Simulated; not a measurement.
# NiS: a scan of the volume

This session on NiS sets out to follow energy and moments against volume.

Computed with an electronic-structure code (DFT PBE, scalar-relativistic, plane waves, PAW, unless a step's input says otherwise).

## 1. Starting point

The structure is hexagonal, space group P6_3/mmc (No. 194). The conventional cell has a = 3.425 Å, b = 3.425 Å, c = 5.340 Å, α = 90.00°, β = 90.00°, γ = 120.00°. Ni (site symmetry -3m) is surrounded by 6 S at 2.39 Å and 2 Ni at 2.67 Å. Around S (site symmetry -6m2) lie 6 Ni at 2.39 Å.

Structure file:

```xyz
4
Lattice="3.4250 0.0000 0.0000 -1.7125 2.9661 0.0000 0.0000 0.0000 5.3400" Properties=species:S:1:pos:R:3 pbc="T T T"
Ni    0.0000    0.0000    0.0000
Ni    0.0000    0.0000    2.6700
S     0.0000    1.9774    1.3350
S     1.7125    0.9887    4.0050
```

The structure comes from the Crystallography Open Database; it is used as listed.

## 2. The base run, which the others are set against

The input, input.yaml:

```yaml
crystal:
  lattice:
    - [3.4250012956, 0.0, 0.0]
    - [-1.7125006478, 2.96613813, 0.0]
    - [0.0, 0.0, 5.34]
  atoms:
    - { symbol: Ni, position: [0.0, 0.0, 0.0], spin: 0.36 }
    - { symbol: Ni, position: [0.0, 0.0, 0.5], spin: -0.36 }
    - { symbol: S, position: [0.3333333333, 0.6666666667, 0.25] }
    - { symbol: S, position: [0.6666666667, 0.3333333333, 0.75] }
basis:
  ecutwfc: 420
kpoints:
  mp_grid: { grid: [12, 12, 8] }
hamiltonian:
  xc: pbe
scf:
  occupations: { method: gaussian, width: 0.1 }
output:
  forces: true
  stress: true
  eigenvalues: true
  populations: true
magnetization:
  spin_polarized: true
```

Its results, from an earlier run: -3371.1607 eV/atom at zero smearing, pressure -1.58 GPa, largest force 0.000 eV/Å, no gap on the mesh, site moments Ni +0.18, Ni -0.18 μB, in 22 SCF cycles and 53 s.

## 3. V/V0 = 0.8, start: ferromagnetic

The input, input.yaml:

```yaml
crystal:
  lattice:
    - [3.1794895538, 0.0, 0.0]
    - [-1.5897447769, 2.7535187246, 0.0]
    - [0.0, 0.0, 4.9572168743]
  atoms:
    - { symbol: Ni, position: [0.0, 0.0, 0.0], spin: 2.0 }
    - { symbol: Ni, position: [0.0, 0.0, 0.5], spin: 2.0 }
    - { symbol: S, position: [0.3333333333, 0.6666666667, 0.25] }
    - { symbol: S, position: [0.6666666667, 0.3333333333, 0.75] }
basis:
  ecutwfc: 420
kpoints:
  mp_grid: { grid: [12, 12, 8] }
hamiltonian:
  xc: pbe
scf:
  occupations: { method: gaussian, width: 0.1 }
  lower_state_search: "off"
output:
  forces: true
  stress: true
  eigenvalues: true
  populations: true
  write_density: true
  write_potential: true
  elf: true
  volumetric_format: npy
magnetization:
  spin_polarized: true
```

Command:

```sh
dft run input.yaml --threads 1 --pin off --max-ram 2560MiB --backend cpu --events-out ev --progress --plain --runs-dir out
```

Log (excerpt; [...] marks lines left out):

```text
Warning: RAYON_NUM_THREADS=1 ignored (pool sized by the plan → 1); use --threads N
[...]
Pseudopotentials: kind: paw
Pseudopotential: Ni, paw, valence charge 18, recommended cutoff 420 eV (normal), Ni.paw
Pseudopotential: S, paw, valence charge 6, recommended cutoff 420 eV (normal), S.paw
Functional definition: PBE
[...]
Crystal: 4 atoms, lattice volume = 43.399 Å³
Basis set: ecut = 420 eV, 857 PW (Γ), exchange–correlation on 48×48×72 points (8 copies of the dense FFT grid, shifted against one another)
Bands: 32, of which v1, the nominal top of the filled ones, is band 24 counted from 1 (23 counted from 0)
Symmetry: 24 space group operations
Space group: P63/mmc (ITA 194), of the structure as read, at distance tolerance 3.5e-5 Å
Magnetic group: BNS 194.263 (UNI 1493), of the structure as read, at distance tolerance 3.5e-5 Å
k-points: 95 of 1152
[...]
Starting moments: Σ|m| = 4 μB on 2 of 4 sites
[...]
SCF iter   1: F=—  HF=-13482.974051 eV  |F-HF|=—  |Δ(HF+E_count)|=         —  Δρ=1.95e-1 (↑8.84e-2 ↓1.95e-1)  dr2=4.47e0  dr2_m=7.73e0  M=1.143 μB ∫|m|=1.195 μB  β_m=0.30  ethr=3.10e-3  ⟨swp⟩=6.0  Hψ=25248  notcnv=0  defer=2
[...]
spin=Collinear: Kerker preconditioning applied to the charge; magnetization (m = ρ↑ − ρ↓) channel mixes plain (no charge-response kernel on spin).
[...]
spin-set hold released at iteration 2 (the charge has settled, or the pull on large starting moments outlasts its swing): the magnetisation degrees of freedom join the quasi-Newton model from the next iteration; the mixer history was flushed
[...]
SCF iter  12: F=-13483.434291 eV  HF=-13483.434291 eV  |F-HF|=3.00e-10  |Δ(HF+E_count)|=   1.83e-9  Δρ=8.73e-7 (↑6.31e-7 ↓8.73e-7)  dr2=7.63e-10  dr2_m=2.14e-11  M=0.000 μB ∫|m|=0.000 μB  ethr=2.77e-11  ⟨swp⟩=4.9  Hψ=31548  notcnv=0
WARN: the starting moments were not kept: the SCF closed with an absolute magnetisation of 3.4e-6 μB, where they sum to 4 μB in size (2 sites). That is at most 0.1 of that sum. Measured as dr2_m measures the in/out step, that magnetisation stands 3.2e-12 eV from none, at or under the [...]
SCF converged after 12 iterations
Magnetization: 0.0000 μB (24.0000 up, 24.0000 down)
Absolute magnetization: 0.0000 μB (∫|ρ↑−ρ↓|, with the PAW one-centre terms)
Spin contamination: 0.0000 ħ² per cell (⟨S²⟩ above its minimum at these occupations)
Per-site moments (μB) at R_I (Å): [(6.58293812879694e-7, 0.9136286388249142), (6.582938130201213e-7, 0.9136286388249142), (-5.184124764421531e-7, 0.9136286388249142), (-5.184124764071982e-7, 0.9136286388249142)]
Free energy (F): -13483.434291 eV
[...]
E sigma→0 (E₀):  -13483.428902 eV
Entropy (-TS):   -0.010777 eV (-2.694 meV/atom)
Fermi energy:    17.822987 eV
[...]
--- Forces (eV/Å), atoms counted from 1 ---
  atom   1  Ni    -0.00000000    -0.00000000     0.00000000
  atom   2  Ni     0.00000000    -0.00000000    -0.00000000
  atom   3  S      0.00000000     0.00000000     0.00000000
  atom   4  S     -0.00000000    -0.00000000     0.00000000
[...]
--- Stress (GPa, compression-positive) ---
       48.940572      -0.000000       0.000000
       -0.000000      48.940572       0.000000
        0.000000       0.000000      43.296614
  P = ⅓ Tr σ = 47.0593 GPa (470.593 kbar)
--- Band table (eV; the first three rows and the last of 190) ---
[...]
--- Löwdin populations: 4 sites ---
  site symbol       q [e]    m [muB]
     0     Ni     17.4274     0.0000
     1     Ni     17.4274     0.0000
     2      S      6.3007    -0.0000
     3      S      6.3007    -0.0000
  spilling = 0.011328 (of n_electrons = 48.000000)
```

Wall time 11 s (1 thread of INTEL XEON PLATINUM 8581C at 2.30GHz (Emerald Rapids), shared host); peak memory 0.5 GiB.

Per atom:

```
atom  Löwdin electrons
 Ni1             17.43
 Ni2             17.43
  S3              6.30
  S4              6.30
```

The Löwdin counts miss 0.54 of the 48 electrons, which the atomic orbitals do not span, so they are no charges.

Density in a lattice plane of the grid's cell (edges 3.18 and 4.96 Å, at 0.000 of the third edge), which holds Ni.

Ten even steps from ' ' (0.20 e/Å³) to '@' (60.75 e/Å³):
```
++==..                      ..==
....                          ..
                                
                                
                                
                                
                                
....                          ..
++--..                      ..--
@@**::                      ::**
++--..                      ..--
....                          ..
                                
                                
                                
                                
                                
....                          ..
++==..                      ..==
@@**::                      ::**
```
Columns run along the first of these edges and rows up along the second, over one cell in 16 and 20 even steps from the bottom left corner. Atoms in the plane (fractional): Ni at (0.00, 0.00), Ni at (0.00, 0.50).

ELF in the same plane.

Ten even steps from ' ' (0.16) to '@' (0.73):
```
##**--..    ..........    ..--**
==--..    ..--==++==--..    ..--
....    ..==**##%%##**==..    ..
      ..--**%%@@@@@@%%**--..    
      ::==##@@@@@@@@@@##==::    
      ..--**%%@@@@@@%%**--..    
....    ..==**##%%##**==..    ..
----..    ..--==++==--..    ..--
##**--..    ..........    ..--**
@@##==::                  ::==##
##**--..    ..........    ..--**
----..    ..--==++==--..    ..--
....    ..==**##%%##**==..    ..
      ..--**%%@@@@@@%%**--..    
      ::==##@@@@@@@@@@##==::    
      ..--**%%@@@@@@%%**--..    
....    ..==**##%%##**==..    ..
==--..    ..--==++==--..    ..--
##**--..    ..........    ..--**
@@%%++::..              ..::++%%
```
Columns run along the first of these edges and rows up along the second, over one cell in 16 and 20 even steps from the bottom left corner. Atoms in the plane (fractional): Ni at (0.00, 0.00), Ni at (0.00, 0.50).

Both are smooth fields of the valence electrons: close to the nuclei they are not physical.

Outside the cores ELF peaks at 0.85 on the S–Ni line, 0.7 Å from S; 0.84 beside S, off the lines to its neighbours, 0.8 Å from S.

Result: -3370.8572 eV/atom at zero smearing, pressure 47.06 GPa and no gap on the mesh. The moments have vanished. The log warns that the starting moments were lost.

## 4. V/V0 = 0.86, start: ferromagnetic

input.yaml: that of step 3 with these lines changed.

```diff
@@ -2,5 +2,5 @@
   lattice:
-    - [3.1794895538, 0.0, 0.0]
-    - [-1.5897447769, 2.7535187246, 0.0]
-    - [0.0, 0.0, 4.9572168743]
+    - [3.2570684861, 0.0, 0.0]
+    - [-1.628534243, 2.8207040508, 0.0]
+    - [0.0, 0.0, 5.0781720106]
   atoms:
@@ -24,6 +24,2 @@
   populations: true
-  write_density: true
-  write_potential: true
-  elf: true
-  volumetric_format: npy
 magnetization:
```

Command:

```sh
dft run input.yaml --threads 1 --pin off --max-ram 2560MiB --backend cpu --events-out ev --progress --plain --runs-dir out
```

Log (excerpt; [...] marks lines left out):

```text
Warning: RAYON_NUM_THREADS=1 ignored (pool sized by the plan → 1); use --threads N
[...]
[... 4 set-up lines as earlier in the session ...]
[...]
Crystal: 4 atoms, lattice volume = 46.654 Å³
Basis set: ecut = 420 eV, 929 PW (Γ), exchange–correlation on 48×48×72 points (8 copies of the dense FFT grid, shifted against one another)
Bands: 32, of which v1, the nominal top of the filled ones, is band 24 counted from 1 (23 counted from 0)
[... 1 set-up line as earlier in the session ...]
Space group: P63/mmc (ITA 194), of the structure as read, at distance tolerance 3.6e-5 Å
Magnetic group: BNS 194.263 (UNI 1493), of the structure as read, at distance tolerance 3.6e-5 Å
k-points: 95 of 1152
[...]
Starting moments: Σ|m| = 4 μB on 2 of 4 sites
[...]
WARN: the starting moments were not kept: the SCF closed with an absolute magnetisation of 2.7e-6 μB, where they sum to 4 μB in size (2 sites). That is at most 0.1 of that sum. Measured as dr2_m measures the in/out step, that magnetisation stands 7.8e-12 eV from none, at or under the [...]
Per-site moments (μB) at R_I (Å): [(1.1452938389475065e-6, 0.9359210015246363), (1.1452938389334101e-6, 0.9359210015246363), (-1.2325189585839032e-8, 0.9359210015246363), (-1.2325189346191488e-8, 0.9359210015246363)]
Free energy (F): -13484.163519 eV
[...]
E sigma→0 (E₀):  -13484.157773 eV
Entropy (-TS):   -0.011494 eV (-2.873 meV/atom)
Fermi energy:    16.139388 eV
[...]
--- Forces (eV/Å), atoms counted from 1 ---
  atom   1  Ni     0.00000000    -0.00000000    -0.00000000
  atom   2  Ni     0.00000000     0.00000000     0.00000000
  atom   3  S      0.00000000    -0.00000000     0.00000000
  atom   4  S     -0.00000000     0.00000000     0.00000000
[...]
--- Stress (GPa, compression-positive) ---
       27.658530       0.000000       0.000000
        0.000000      27.658530       0.000000
        0.000000       0.000000      22.688798
  P = ⅓ Tr σ = 26.0020 GPa (260.020 kbar)
--- Band table (eV; the first three rows and the last of 190) ---
[...]
--- Löwdin populations: 4 sites ---
  site symbol       q [e]    m [muB]
     0     Ni     17.4135     0.0000
     1     Ni     17.4135     0.0000
     2      S      6.3350     0.0000
     3      S      6.3350     0.0000
  spilling = 0.010480 (of n_electrons = 48.000000)
```

Run time: 11 s. Hardware: 1 thread of INTEL XEON PLATINUM 8581C at 2.30GHz (Emerald Rapids), shared host; peak memory 0.51 GiB.

This run gives -3371.0394 eV/atom at zero smearing, pressure 26.00 GPa and no gap on the mesh. The moments have vanished. The log warns that the starting moments were lost.

## 5. V/V0 = 0.92, start: ferromagnetic

input.yaml: that of step 4 with these lines changed.

```diff
@@ -2,5 +2,5 @@
   lattice:
-    - [3.2570684861, 0.0, 0.0]
-    - [-1.628534243, 2.8207040508, 0.0]
-    - [0.0, 0.0, 5.0781720106]
+    - [3.3311179899, 0.0, 0.0]
+    - [-1.6655589949, 2.8848328023, 0.0]
+    - [0.0, 0.0, 5.193624332]
   atoms:
```

Command:

```sh
dft run input.yaml --threads 1 --pin off --max-ram 2560MiB --backend cpu --events-out ev --progress --plain --runs-dir out
```

Log (excerpt; [...] marks lines left out):

```text
Warning: RAYON_NUM_THREADS=1 ignored (pool sized by the plan → 1); use --threads N
[...]
[... 4 set-up lines as earlier in the session ...]
[...]
Crystal: 4 atoms, lattice volume = 49.909 Å³
Basis set: ecut = 420 eV, 977 PW (Γ), exchange–correlation on 48×48×72 points (8 copies of the dense FFT grid, shifted against one another)
Bands: 32, of which v1, the nominal top of the filled ones, is band 24 counted from 1 (23 counted from 0)
[... 1 set-up line as earlier in the session ...]
Space group: P63/mmc (ITA 194), of the structure as read, at distance tolerance 3.7e-5 Å
Magnetic group: BNS 194.263 (UNI 1493), of the structure as read, at distance tolerance 3.7e-5 Å
k-points: 95 of 1152
[...]
Starting moments: Σ|m| = 4 μB on 2 of 4 sites
[...]
WARN: the starting moments were not kept: the SCF closed with an absolute magnetisation of 1.0e-6 μB, where they sum to 4 μB in size (2 sites). That is at most 0.1 of that sum. Measured as dr2_m measures the in/out step, that magnetisation stands 7.1e-13 eV from none, at or under the [...]
Per-site moments (μB) at R_I (Å): [(3.384339151899866e-7, 0.9571991803797203), (3.3843391532732827e-7, 0.9571991803797205), (6.443113470536249e-8, 0.9571991803797205), (6.443113468601448e-8, 0.9571991803797203)]
Free energy (F): -13484.533534 eV
[...]
E sigma→0 (E₀):  -13484.527295 eV
Entropy (-TS):   -0.012479 eV (-3.120 meV/atom)
Fermi energy:    14.670507 eV
[...]
--- Forces (eV/Å), atoms counted from 1 ---
  atom   1  Ni    -0.00000000    -0.00000000    -0.00000000
  atom   2  Ni     0.00000000     0.00000000     0.00000000
  atom   3  S     -0.00000000     0.00000000     0.00000000
  atom   4  S      0.00000000    -0.00000000     0.00000000
[...]
--- Stress (GPa, compression-positive) ---
       12.761741      -0.000000       0.000000
       -0.000000      12.761741       0.000000
        0.000000       0.000000       8.360107
  P = ⅓ Tr σ = 11.2945 GPa (112.945 kbar)
--- Band table (eV; the first three rows and the last of 190) ---
[...]
--- Löwdin populations: 4 sites ---
  site symbol       q [e]    m [muB]
     0     Ni     17.4010     0.0000
     1     Ni     17.4010     0.0000
     2      S      6.3652     0.0000
     3      S      6.3652     0.0000
  spilling = 0.009740 (of n_electrons = 48.000000)
```

Wall time 12 s (1 thread of INTEL XEON PLATINUM 8581C at 2.30GHz (Emerald Rapids), shared host); peak memory 0.52 GiB.

Result: -3371.1318 eV/atom at zero smearing, pressure 11.29 GPa and no gap on the mesh. The moments have vanished. The log warns that the starting moments were lost.

## 6. V/V0 = 0.96, start: ferromagnetic

input.yaml: that of step 5 with these lines changed.

```diff
@@ -2,5 +2,5 @@
   lattice:
-    - [3.3311179899, 0.0, 0.0]
-    - [-1.6655589949, 2.8848328023, 0.0]
-    - [0.0, 0.0, 5.193624332]
+    - [3.3787118199, 0.0, 0.0]
+    - [-1.68935591, 2.9260502681, 0.0]
+    - [0.0, 0.0, 5.2678289908]
   atoms:
```

Command:

```sh
dft run input.yaml --threads 1 --pin off --max-ram 2560MiB --backend cpu --events-out ev --progress --plain --runs-dir out
```

Log (excerpt; [...] marks lines left out):

```text
Warning: RAYON_NUM_THREADS=1 ignored (pool sized by the plan → 1); use --threads N
[...]
[... 4 set-up lines as earlier in the session ...]
[...]
Crystal: 4 atoms, lattice volume = 52.079 Å³
Basis set: ecut = 420 eV, 1025 PW (Γ), exchange–correlation on 48×48×72 points (8 copies of the dense FFT grid, shifted against one another)
Bands: 32, of which v1, the nominal top of the filled ones, is band 24 counted from 1 (23 counted from 0)
[... 2 set-up lines as earlier in the session ...]
Magnetic group: BNS 194.263 (UNI 1493), of the structure as read, at distance tolerance 3.7e-5 Å
k-points: 95 of 1152
[...]
Starting moments: Σ|m| = 4 μB on 2 of 4 sites
[...]
WARN: the starting moments were not kept: the SCF closed with an absolute magnetisation of 6.7e-6 μB, where they sum to 4 μB in size (2 sites). That is at most 0.1 of that sum. Measured as dr2_m measures the in/out step, that magnetisation stands 4.9e-11 eV from none, at or under the [...]
Per-site moments (μB) at R_I (Å): [(2.915609031013338e-6, 0.9708753020923502), (2.915609031041683e-6, 0.9708753020923502), (2.406991031702246e-7, 0.9708753020923502), (2.4069910328383064e-7, 0.9708753020923502)]
Free energy (F): -13484.635257 eV
[...]
E sigma→0 (E₀):  -13484.628601 eV
Entropy (-TS):   -0.013312 eV (-3.328 meV/atom)
Fermi energy:    13.792029 eV
[...]
--- Forces (eV/Å), atoms counted from 1 ---
  atom   1  Ni     0.00000000    -0.00000000     0.00000000
  atom   2  Ni    -0.00000000     0.00000000     0.00000000
  atom   3  S     -0.00000000    -0.00000000     0.00000000
  atom   4  S      0.00000000     0.00000000     0.00000000
[...]
--- Stress (GPa, compression-positive) ---
        5.365167      -0.000000       0.000000
       -0.000000       5.365167       0.000000
        0.000000       0.000000       1.305845
  P = ⅓ Tr σ = 4.0121 GPa (40.121 kbar)
--- Band table (eV; the first three rows and the last of 190) ---
[...]
--- Löwdin populations: 4 sites ---
  site symbol       q [e]    m [muB]
     0     Ni     17.3936     0.0000
     1     Ni     17.3936     0.0000
     2      S      6.3832     0.0000
     3      S      6.3832     0.0000
  spilling = 0.009299 (of n_electrons = 48.000000)
```

It took 13 s on 1 thread of INTEL XEON PLATINUM 8581C at 2.30GHz (Emerald Rapids), shared host; peak memory 0.53 GiB.

Read-out: -3371.1572 eV/atom at zero smearing, pressure 4.01 GPa and no gap on the mesh. The moments have vanished. The log warns that the starting moments were lost.

## 7. V/V0 = 1, start: ferromagnetic

input.yaml: that of step 6 with these lines changed.

```diff
@@ -2,5 +2,5 @@
   lattice:
-    - [3.3787118199, 0.0, 0.0]
-    - [-1.68935591, 2.9260502681, 0.0]
-    - [0.0, 0.0, 5.2678289908]
+    - [3.4250012956, 0.0, 0.0]
+    - [-1.7125006478, 2.96613813, 0.0]
+    - [0.0, 0.0, 5.34]
   atoms:
```

Command:

```sh
dft run input.yaml --threads 1 --pin off --max-ram 2560MiB --backend cpu --events-out ev --progress --plain --runs-dir out
```

Log (excerpt; [...] marks lines left out):

```text
Warning: RAYON_NUM_THREADS=1 ignored (pool sized by the plan → 1); use --threads N
[...]
[... 4 set-up lines as earlier in the session ...]
[...]
Crystal: 4 atoms, lattice volume = 54.249 Å³
Basis set: ecut = 420 eV, 1085 PW (Γ), exchange–correlation on 48×48×72 points (8 copies of the dense FFT grid, shifted against one another)
Bands: 32, of which v1, the nominal top of the filled ones, is band 24 counted from 1 (23 counted from 0)
[... 1 set-up line as earlier in the session ...]
Space group: P63/mmc (ITA 194), of the structure as read, at distance tolerance 3.8e-5 Å
Magnetic group: BNS 194.263 (UNI 1493), of the structure as read, at distance tolerance 3.8e-5 Å
k-points: 95 of 1152
[...]
Starting moments: Σ|m| = 4 μB on 2 of 4 sites
[...]
WARN: the starting moments were not kept: the SCF closed with an absolute magnetisation of 3.0e-6 μB, where they sum to 4 μB in size (2 sites). That is at most 0.1 of that sum. Measured as dr2_m measures the in/out step, that magnetisation stands 3.3e-12 eV from none, at or under the [...]
Per-site moments (μB) at R_I (Å): [(7.653935107434569e-7, 0.9841766166443915), (7.653935106102797e-7, 0.9841766166443915), (-3.0797002758546315e-7, 0.9841766166443915), (-3.079700275353257e-7, 0.9841766166443915)]
Free energy (F): -13484.649038 eV
[...]
E sigma→0 (E₀):  -13484.641929 eV
Entropy (-TS):   -0.014218 eV (-3.554 meV/atom)
Fermi energy:    12.983440 eV
[...]
--- Forces (eV/Å), atoms counted from 1 ---
  atom   1  Ni    -0.00000000    -0.00000000     0.00000000
  atom   2  Ni     0.00000000     0.00000000     0.00000000
  atom   3  S      0.00000000    -0.00000000    -0.00000000
  atom   4  S      0.00000000     0.00000000     0.00000000
[...]
--- Stress (GPa, compression-positive) ---
       -0.505143       0.000000       0.000000
        0.000000      -0.505143      -0.000000
        0.000000      -0.000000      -4.246910
  P = ⅓ Tr σ = -1.7524 GPa (-17.524 kbar)
--- Band table (eV; the first three rows and the last of 190) ---
[...]
--- Löwdin populations: 4 sites ---
  site symbol       q [e]    m [muB]
     0     Ni     17.3869     0.0000
     1     Ni     17.3869     0.0000
     2      S      6.3997    -0.0000
     3      S      6.3997    -0.0000
  spilling = 0.008894 (of n_electrons = 48.000000)
```

It took 13 s on 1 thread of INTEL XEON PLATINUM 8581C at 2.30GHz (Emerald Rapids), shared host; peak memory 0.54 GiB.

Result: -3371.1605 eV/atom at zero smearing, pressure -1.75 GPa and no gap on the mesh. The moments have vanished. The log warns that the starting moments were lost.

(Continued in part 2 of 2.)
